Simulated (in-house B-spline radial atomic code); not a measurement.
# No⁷⁶⁺: excited configurations

Wanted: excitation energies of No⁷⁶⁺ as differences of total energies (ΔSCF).

Program: in-house B-spline radial atomic code version 1. Level of theory: Dirac-Hartree-Fock, average of configuration, Fermi nucleus, basis-set limit. These are calculated values, not measurements, unless marked.

## Step 1: The system

- element: nobelium (Z = 102)
- charge: +76
- electrons: 26
- configuration: [Ar] 3d8
- Hamiltonian: Dirac-Coulomb
- nucleus: Fermi, rms radius 5.899 fm

Outer shells as boxes (Hund's rule):

[Ar] 3d8
```
[Ar] core
3d [↑↓][↑↓][↑↓][↑ ][↑ ]
```

The boxes draw the filling by Hund's rule, which heavy ions in jj coupling don't follow; these runs average over all states of the configuration.

Settings of the run:

```ini
Z = 102
electrons = 26.0
configuration = [Ar] 3d8
hamiltonian = dirac
method = hf
spin_polarised = False
nucleus = fermi
rms_radius = 5.8989240695087215
mass_number = 259
atomic_mass = 259.100998364
speed_of_light = 137.035999084
```

This reference run was done before. Its total energy is -30612.028296 hartree, and its levels are (the highest eight at most):

| orbital | occupation | energy (eV) | <r> (bohr) |
| --- | --- | --- | --- |
| 2s1/2 | 2 | -35148.3 | 0.04766 |
| 2p1/2 | 2 | -34223.0 | 0.03795 |
| 2p3/2 | 4 | -27678.4 | 0.04948 |
| 3s1/2 | 2 | -13025.3 | 0.1221 |
| 3p1/2 | 2 | -12622.5 | 0.1137 |
| 3p3/2 | 4 | -10962.2 | 0.1322 |
| 3d3/2 | 3.2 | -10403.8 | 0.1129 |
| 3d5/2 | 4.8 | -10083.4 | 0.1183 |

## Step 2: Run with [Ne] 3s2 3p5 3d8 4s1

Settings: those of step 1 with these lines changed.

```diff
@@ -2,3 +2,3 @@
 electrons = 26.0
-configuration = [Ar] 3d8
+configuration = [Ne] 3s2 3p5 3d8 4s1
 hamiltonian = dirac
```

Main fields of the result record, rounded:

```text
{
  "status": "converged",
  "scf [iteration, energy, orbital gradient]": [
    [1, -30334.9783979, 18.6],
    [2, -30430.2909011, 1.06],
    [3, -30430.8569382, 0.483],
    [4, -30430.9752333, 0.219],
    [5, -30431.0061706, 0.021],
    [6, -30431.0064079, 5.13e-05],
    [7, -30431.0064079, 6.74e-07]
  ],
  "energy [hartree]": {"total": -30431.0064079, "kinetic": 41206.7563947, "nuclear": -75028.6344101, "coulomb": 3716.98622825, "exact_exchange": -326.114620751},
  "breit [hartree]": {"gaunt": 54.14608, "retardation": -5.244376, "frequency_dependence": -1.535709},
  "qed [hartree]": {"self_energy": 53.39152, "uehling": -15.92259, "wichmann_kroll": 0.9405768},
  "recoil [hartree]": 0.03864227,
  "total_with_corrections [hartree]": -30345.1922658,
  "orbitals [hartree, bohr; first row names the columns]": [
    ["name", "occ", "eps", "<r>"],
    ["1s1/2", 2.0, -5746.3303, 0.011616],
    ["2s1/2", 2.0, -1295.4784, 0.04763],
    ["2p1/2", 2.0, -1261.5163, 0.037959],
    ["2p3/2", 4.0, -1020.7611, 0.049486],
    ["3s1/2", 2.0, -480.59878, 0.12183],
    ["3p1/2", 1.6667, -466.249, 0.11337],
    ["3p3/2", 3.3333, -404.99605, 0.13186],
    ["3d3/2", 3.2, -384.61204, 0.11254],
    ["3d5/2", 4.8, -372.78018, 0.11786],
    ["4s1/2", 1.0, -242.07091, 0.2384]
  ],
  "sum_r [bohr^k]": {"-1": 735.9255, "1": 2.428763, "2": 0.336909},
  "energy_minus_base [hartree]": 181.021888,
  "energy_minus_base_with_corrections [hartree]": 180.570643
}
```

It took 0.59 s on 1 thread, shared host.

energy_minus_base is the energy less that of the reference run.

## Step 3: Configuration [Ne] 3s2 3p5 3d8 6d1

Settings: those of step 2 with these lines changed.

```diff
@@ -2,3 +2,3 @@
 electrons = 26.0
-configuration = [Ne] 3s2 3p5 3d8 4s1
+configuration = [Ne] 3s2 3p5 3d8 6d1
 hamiltonian = dirac
```

Main fields:

```text
{
  "status": "converged",
  "scf [iteration, energy, orbital gradient]": [
    [1, -30179.0450683, 18.7],
    [2, -30275.6562848, 1.07],
    [3, -30276.2032652, 0.484],
    [4, -30276.3182001, 0.22],
    [5, -30276.3484667, 0.0207],
    [6, -30276.348687, 5.82e-05],
    [7, -30276.348687, 6.34e-07]
  ],
  "energy [hartree]": {"total": -30276.348687, "kinetic": 40969.4996618, "nuclear": -74569.9217749, "coulomb": 3648.55456389, "exact_exchange": -324.481137816},
  "breit [hartree]": {"gaunt": 53.86891, "retardation": -5.210455, "frequency_dependence": -1.541282},
  "qed [hartree]": {"self_energy": 53.07942, "uehling": -15.82513, "wichmann_kroll": 0.9352609},
  "recoil [hartree]": 0.03836415,
  "total_with_corrections [hartree]": -30191.0035995,
  "orbitals [hartree, bohr; first row names the columns]": [
    ["name", "occ", "eps", "<r>"],
    ["1s1/2", 2.0, -5749.795, 0.011616],
    ["2s1/2", 2.0, -1298.3199, 0.047627],
    ["2p1/2", 2.0, -1264.5543, 0.037951],
    ["2p3/2", 4.0, -1023.6683, 0.049475],
    ["3s1/2", 2.0, -482.90408, 0.12178],
    ["3p1/2", 1.6667, -468.72739, 0.1133],
    ["3p3/2", 3.3333, -407.3671, 0.13172],
    ["3d3/2", 3.2, -387.11094, 0.11243],
    ["3d5/2", 4.8, -375.2488, 0.11773],
    ["6d3/2", 0.4, -88.153756, 0.6154],
    ["6d5/2", 0.6, -86.903455, 0.62499]
  ],
  "sum_r [bohr^k]": {"-1": 731.426, "1": 2.809746, "2": 0.708099},
  "energy_minus_base [hartree]": 335.679609,
  "energy_minus_base_with_corrections [hartree]": 334.75931
}
```

Run time: 0.69 s. Hardware: 1 thread, shared host.

## Step 4: [Ar] 3d7 5g1

Settings: those of step 3 with these lines changed.

```diff
@@ -2,3 +2,3 @@
 electrons = 26.0
-configuration = [Ne] 3s2 3p5 3d8 6d1
+configuration = [Ar] 3d7 5g1
 hamiltonian = dirac
```

Main fields:

```text
{
  "status": "converged",
  "scf [iteration, energy, orbital gradient]": [
    [1, -30262.7317529, 13.6],
    [2, -30355.7411008, 0.81],
    [3, -30356.2060323, 0.371],
    [4, -30356.3047007, 0.17],
    [5, -30356.3310667, 0.0144],
    [6, -30356.3312355, 3.75e-05],
    [7, -30356.3312355, 5.91e-07]
  ],
  "energy [hartree]": {"total": -30356.3312355, "kinetic": 41130.1246268, "nuclear": -74829.272059, "coulomb": 3670.08233549, "exact_exchange": -327.266138821},
  "breit [hartree]": {"gaunt": 54.30863, "retardation": -5.260085, "frequency_dependence": -1.583852},
  "qed [hartree]": {"self_energy": 53.2239, "uehling": -15.8473, "wichmann_kroll": 0.936933},
  "recoil [hartree]": 0.03851179,
  "total_with_corrections [hartree]": -30270.5144902,
  "orbitals [hartree, bohr; first row names the columns]": [
    ["name", "occ", "eps", "<r>"],
    ["1s1/2", 2.0, -5747.8704, 0.011617],
    ["2s1/2", 2.0, -1297.6888, 0.047634],
    ["2p1/2", 2.0, -1263.8026, 0.037933],
    ["2p3/2", 4.0, -1023.0925, 0.049434],
    ["3s1/2", 2.0, -482.52722, 0.12172],
    ["3p1/2", 2.0, -467.87848, 0.11327],
    ["3p3/2", 4.0, -406.38797, 0.13171],
    ["3d3/2", 2.8, -386.66181, 0.11233],
    ["3d5/2", 4.2, -374.75277, 0.11764],
    ["5g7/2", 0.44444, -119.65665, 0.35094],
    ["5g9/2", 0.55556, -119.27242, 0.35289]
  ],
  "sum_r [bohr^k]": {"-1": 733.9689, "1": 2.549564, "2": 0.4102424},
  "energy_minus_base [hartree]": 255.697061,
  "energy_minus_base_with_corrections [hartree]": 255.248419
}
```

Wall time 0.96 s (1 thread, shared host).

Radial density 4πr²n(r) and radial functions P(r) = rR(r):

| r (bohr) | 4πr²n | 3d5/2 | 5g9/2 |
| --- | --- | --- | --- |
| 0.00105 | 42.89 | 0.0001 | 0.0000 |
| 0.00152 | 64.34 | 0.0003 | 0.0000 |
| 0.00220 | 92.18 | 0.0009 | 0.0000 |
| 0.00320 | 124.4 | 0.0027 | 0.0000 |
| 0.00464 | 153.1 | 0.0075 | 0.0000 |
| 0.00673 | 167.3 | 0.0207 | 0.0000 |
| 0.00977 | 159.7 | 0.0553 | 0.0000 |
| 0.0142 | 143.3 | 0.1421 | 0.0001 |
| 0.0206 | 151.2 | 0.3414 | 0.0003 |
| 0.0299 | 185.2 | 0.7515 | 0.0017 |
| 0.0433 | 180.1 | 1.4535 | 0.0082 |
| 0.0629 | 132.7 | 2.3669 | 0.0369 |
| 0.0912 | 139.6 | 2.9958 | 0.1437 |
| 0.132 | 122.2 | 2.6714 | 0.4604 |
| 0.192 | 36.65 | 1.4337 | 1.1390 |
| 0.279 | 5.619 | 0.3699 | 1.8757 |
| 0.404 | 2.909 | 0.0338 | 1.7028 |
| 0.587 | 0.4116 | 0.0007 | 0.6448 |
| 0.851 | 0.004716 | 0.0000 | 0.0693 |
| 1.24 | 1.194e-06 | 0.0000 | 0.0011 |

Clear maxima of the radial density (full grid of the record): 0.0067, 0.036, 0.11 bohr.

X-ray form factor of the spherical density:

| sinθ/λ (1/Å) | f (electrons) |
| --- | --- |
| 0 | 26.000 |
| 0.1 | 25.970 |
| 0.2 | 25.880 |
| 0.3 | 25.732 |
| 0.4 | 25.529 |
| 0.6 | 24.975 |
| 0.8 | 24.255 |
| 1 | 23.411 |
| 1.4 | 21.492 |
| 1.8 | 19.434 |
| 2.5 | 15.819 |
| 4 | 9.610 |
| 6 | 6.002 |

## Step 5: Run with [Ar] 3d7 5f1

Settings: those of step 4 with these lines changed.

```diff
@@ -2,3 +2,3 @@
 electrons = 26.0
-configuration = [Ar] 3d7 5g1
+configuration = [Ar] 3d7 5f1
 hamiltonian = dirac
```

Main fields:

```text
{
  "status": "converged",
  "scf [iteration, energy, orbital gradient]": [
    [1, -30265.6477384, 13.6],
    [2, -30358.4529573, 0.811],
    [3, -30358.9228407, 0.372],
    [4, -30359.0224646, 0.17],
    [5, -30359.0490473, 0.0145],
    [6, -30359.0492197, 3.84e-05],
    [7, -30359.0492197, 5.6e-07]
  ],
  "energy [hartree]": {"total": -30359.0492197, "kinetic": 41133.3416498, "nuclear": -74835.00414, "coulomb": 3670.34573006, "exact_exchange": -327.732459538},
  "breit [hartree]": {"gaunt": 54.33642, "retardation": -5.267382, "frequency_dependence": -1.583433},
  "qed [hartree]": {"self_energy": 53.222, "uehling": -15.84685, "wichmann_kroll": 0.9369062},
  "recoil [hartree]": 0.03845099,
  "total_with_corrections [hartree]": -30273.213099,
  "orbitals [hartree, bohr; first row names the columns]": [
    ["name", "occ", "eps", "<r>"],
    ["1s1/2", 2.0, -5747.8075, 0.011617],
    ["2s1/2", 2.0, -1297.6195, 0.047634],
    ["2p1/2", 2.0, -1263.7333, 0.037933],
    ["2p3/2", 4.0, -1023.025, 0.049435],
    ["3s1/2", 2.0, -482.58496, 0.12175],
    ["3p1/2", 2.0, -467.92022, 0.11331],
    ["3p3/2", 4.0, -406.47293, 0.13176],
    ["3d3/2", 2.8, -386.70364, 0.11237],
    ["3d5/2", 4.2, -374.80496, 0.11768],
    ["5f5/2", 0.42857, -122.6285, 0.39084],
    ["5f7/2", 0.57143, -121.81289, 0.39444]
  ],
  "sum_r [bohr^k]": {"-1": 734.0251, "1": 2.591049, "2": 0.4507462},
  "energy_minus_base [hartree]": 252.979077,
  "energy_minus_base_with_corrections [hartree]": 252.54981
}
```

It took 0.84 s on 1 thread, shared host.

## Step 6: Run with [Ne] 3s2 3p5 3d8 5p1

Settings: those of step 5 with these lines changed.

```diff
@@ -2,3 +2,3 @@
 electrons = 26.0
-configuration = [Ar] 3d7 5f1
+configuration = [Ne] 3s2 3p5 3d8 5p1
 hamiltonian = dirac
```

Main fields:

```text
{
  "status": "converged",
  "scf [iteration, energy, orbital gradient]": [
    [1, -30228.4313872, 18.8],
    [2, -30324.5570114, 1.1],
    [3, -30325.1111531, 0.504],
    [4, -30325.227329, 0.23],
    [5, -30325.2578343, 0.0213],
    [6, -30325.2580614, 5.59e-05],
    [7, -30325.2580614, 5.89e-07]
  ],
  "energy [hartree]": {"total": -30325.2580614, "kinetic": 41034.2278548, "nuclear": -74706.7952758, "coulomb": 3672.11816111, "exact_exchange": -324.808801507},
  "breit [hartree]": {"gaunt": 53.99479, "retardation": -5.228763, "frequency_dependence": -1.549218},
  "qed [hartree]": {"self_energy": 53.10384, "uehling": -15.82862, "wichmann_kroll": 0.9355324},
  "recoil [hartree]": 0.03838805,
  "total_with_corrections [hartree]": -30239.7921187,
  "orbitals [hartree, bohr; first row names the columns]": [
    ["name", "occ", "eps", "<r>"],
    ["1s1/2", 2.0, -5748.5562, 0.011616],
    ["2s1/2", 2.0, -1297.3197, 0.04763],
    ["2p1/2", 2.0, -1263.5203, 0.037954],
    ["2p3/2", 4.0, -1022.6834, 0.049478],
    ["3s1/2", 2.0, -482.0566, 0.1218],
    ["3p1/2", 1.6667, -467.87687, 0.11331],
    ["3p3/2", 3.3333, -406.53921, 0.13174],
    ["3d3/2", 3.2, -386.24657, 0.11245],
    ["3d5/2", 4.8, -374.39184, 0.11776],
    ["5p1/2", 0.33333, -143.44503, 0.38952],
    ["5p3/2", 0.66667, -132.7485, 0.42211]
  ],
  "sum_r [bohr^k]": {"-1": 732.7679, "1": 2.600216, "2": 0.4632504},
  "energy_minus_base [hartree]": 286.770235,
  "energy_minus_base_with_corrections [hartree]": 285.97079
}
```

Wall time 0.71 s (1 thread, shared host).

## Step 7: The excitation energies

| net move | configuration | energy above the reference (eV) | with Breit, QED, recoil (eV) | largest <r> (bohr) |
| --- | --- | --- | --- | --- |
| 3p → 4s | [Ne] 3s2 3p5 3d8 4s1 | 4925.86 | 4913.58 | 0.238 |
| 3d → 5f | [Ar] 3d7 5f1 | 6883.91 | 6872.23 | 0.394 |
| 3d → 5g | [Ar] 3d7 5g1 | 6957.87 | 6945.66 | 0.353 |
| 3p → 5p | [Ne] 3s2 3p5 3d8 5p1 | 7803.42 | 7781.66 | 0.422 |
| 3p → 6d | [Ne] 3s2 3p5 3d8 6d1 | 9134.31 | 9109.26 | 0.625 |

Quantum defects of the promoted electron, δ = n − ζ/√(−2ε) with ζ = 77 and ε its orbital energy in hartree:

| promotion | δ |
| --- | --- |
| 3p → 4s | 0.501 |
| 3d → 5f | 0.074 |
| 3d → 5g | 0.018 |
| 3p → 5p | 0.337 |
| 3p → 6d | 0.176 |

**Reading.** At the bottom stands 3p → 4s (4925.86 eV), at the top 3p → 6d (9134.31 eV). Of those tabulated, the defect is largest for 4s (0.50) and least for 5g (0.02); at this charge much of the defect is relativistic. Two partly filled shells share a symmetry and can mix in the average, which may lower the energy, for: 3p → 5p; 3p → 6d. These are averages over configurations, without correlation, not spectroscopic levels.
